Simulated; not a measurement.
# SnTe (Fm-3m): series of slab calculations from a Python script

Wanted for SnTe (Fm-3m): a series of slab calculations.

The COD entry's cell or inner coordinates are ideal or old and differ from later refinements, so a difference from it is no clean test against experiment.

Program: the Python package of the program. Level of theory: DFT LDA, plane waves, PAW. These are calculated values, not measurements.

## 1. The system

It takes space group Fm-3m (No. 225, cubic). Conventional cell: a = 6.302 Å, b = 6.302 Å, c = 6.302 Å, α = 90.00°, β = 90.00°, γ = 90.00°. Around Sn (site symmetry m-3m) lie 6 Te at 3.15 Å. Te (site symmetry m-3m) is surrounded by 6 Sn at 3.15 Å.

The script reads snte.vasp:

```text
SnTe
1.0
   0.00000000    3.15085000    3.15085000
   3.15085000    0.00000000    3.15085000
   3.15085000    3.15085000    0.00000000
Sn Te
1 1
Direct
   0.00000000    0.00000000    0.00000000
   0.50000000    0.50000000    0.50000000
```

## 2. The code

snte.py reads:

```python
"""A slab of SnTe in an electric field."""

import dft as az
from ase.build import surface
from ase.io import read
import numpy as np
from tabulate import tabulate

atoms = read("snte.vasp", format="vasp")
# Miller indices count the vectors of the cell as typed
rows = []
for value in [-0.1, -0.05, 0.0, 0.05, 0.1]:
    slab = surface(atoms, (1, 1, 1), 2, vacuum=6.0)
    slab.pbc = True
    calc = (
        az.Crystal.from_ase(slab).calculation()
        .functional(az.Functional.LDA)
        .occupations("Fermi-Dirac")
        .kpoints(4, 4, 1)
        .electric_field(axis=3, dipole_correction=True, amplitude=value)
    )
    r = calc.run().report
    face = r["work_function"]
    rows.append((value, len(slab), r["free_energy_ev"], face["dipole_moment_e_ang"], face.get("phi_plus_ev"), face.get("phi_minus_ev")))

print(tabulate(rows, headers=["field (V/A)", "atoms", "F (eV)", "dipole (e A)", "phi upper (eV)", "phi lower (eV)"], floatfmt=".4f", missingval="-"))
print(f"induced dipole per field: {np.polyfit([row[0] for row in rows], [row[3] for row in rows], 1)[0]:.3f} e A^2/V")
```

## 3. The input behind the calls

The package turns the script's settings into the engine's input (first run):

```yaml
crystal:
  lattice:
    - [4.455974803003267, 0.0, 0.0]
    - [2.227987401501633, 3.858987378024189, 0.0]
    - [0.0, 0.0, 17.457432287028396]
  atoms:
    - { symbol: Sn, position: [0.0, 0.0, 0.3436931560925057] }
    - { symbol: Te, position: [0.33333333333333326, 0.3333333333333333, 0.4478977186975019] }
    - { symbol: Sn, position: [0.6666666666666665, 0.6666666666666667, 0.552102281302498] }
    - { symbol: Te, position: [0.9999999999999998, 0.0, 0.6563068439074943] }
kpoints:
  mp_grid:
    grid: [4, 4, 1]
hamiltonian:
  xc: lda
efield:
  axis: 3
  amplitude: -0.1
  dipole_correction: true
scf:
  occupations:
    method: fermi_dirac
```

## 4. Running it

Run with:

```bash
> python snte.py
```

Log:

```text
DeckWarning: basis.ecutwfc = 420 eV, auto-derived from the records' recommended cutoffs: set by Sn (normal level)
RunWarning: efield: at this solve's end the planar-averaged density reaches 3.07e-5 e/Å³ inside the ramp window [0.8927, 0.1073] (bound 1e-5 e/Å³); the window's nearer edge stands 4.13 Å from this solve's nearest atom along the axis. Its free energy, forces, stress, dipole, levels and responses can be off, and this [...]
  field (V/A)    atoms       F (eV)    dipole (e A)    phi upper (eV)    phi lower (eV)
-------------  -------  -----------  --------------  ----------------  ----------------
      -0.1000        4  -25413.1718         -0.2169            -                 -
      -0.0500        4  -25413.1619         -0.1779            -                 -
       0.0000        4  -25413.1540         -0.1390            5.4203            3.9569
       0.0500        4  -25413.1480         -0.0998            -                 -
       0.1000        4  -25413.1440         -0.0606            -                 -
induced dipole per field: 0.782 e A^2/V
```

(Warnings from the package without file and line, shortened, repeats left out.)

It took 24 s on 1 thread of Arm Neoverse V1, shared host; peak memory 0.52 GiB.

## 5. Inputs of later runs

The engine's inputs for some of the other runs:

Run 3, against run 1:

```diff
@@ -18 +18 @@
-  amplitude: -0.1
+  amplitude: 0.0
```

Run 4, against run 1:

```diff
@@ -18 +18 @@
-  amplitude: -0.1
+  amplitude: 0.05
```

Run 5, against run 1:

```diff
@@ -18 +18 @@
-  amplitude: -0.1
+  amplitude: 0.1
```

## 6. What the script built

Run 5 starts from these 4 atoms:

```xyz
4
Lattice="4.456 0.000 0.000 2.228 3.859 0.000 0.000 0.000 17.457" Properties=species:S:1:pos:R:3 pbc="T T T"
Sn    0.000    0.000    6.000
Te    2.228    1.286    7.819
Sn    4.456    2.573    9.638
Te    4.456    0.000   11.457
```

## 7. The runs side by side

The 5 runs, in the order started:

| run | efield.amplitude | energy from run 1 (meV/atom) | SCF cycles | CPU time (s) |
| --- | --- | --- | --- | --- |
| 1 | -0.1 | 0.00 | 12 | 4.8 |
| 2 | -0.05 | 2.47 | 12 | 4.8 |
| 3 | 0 | 4.45 | 9 | 2.8 |
| 4 | 0.05 | 5.94 | 12 | 4.7 |
| 5 | 0.1 | 6.94 | 12 | 4.8 |

Energies are free energies F = E - TS of the smeared occupations. 

## 8. Summary of results

| quantity | value |
| --- | --- |
| runs compared | 5 |
| range of energy | 6.94 meV/atom |
| lowest point, efield.amplitude | -0.10 |

In words: The lowest point is at the first value of the scan; the highest lies 6.9 meV/atom above it. Caveats:
- The density doesn't vanish in the vacuum (a short gap or a low cutoff), which blurs the vacuum level.
- Of the deposited cell: the entry's cell lengths or inner coordinates differ somewhat from later room-temperature determinations.
- In a slab with a gap the Fermi level, and so this work function, hangs on the smearing.
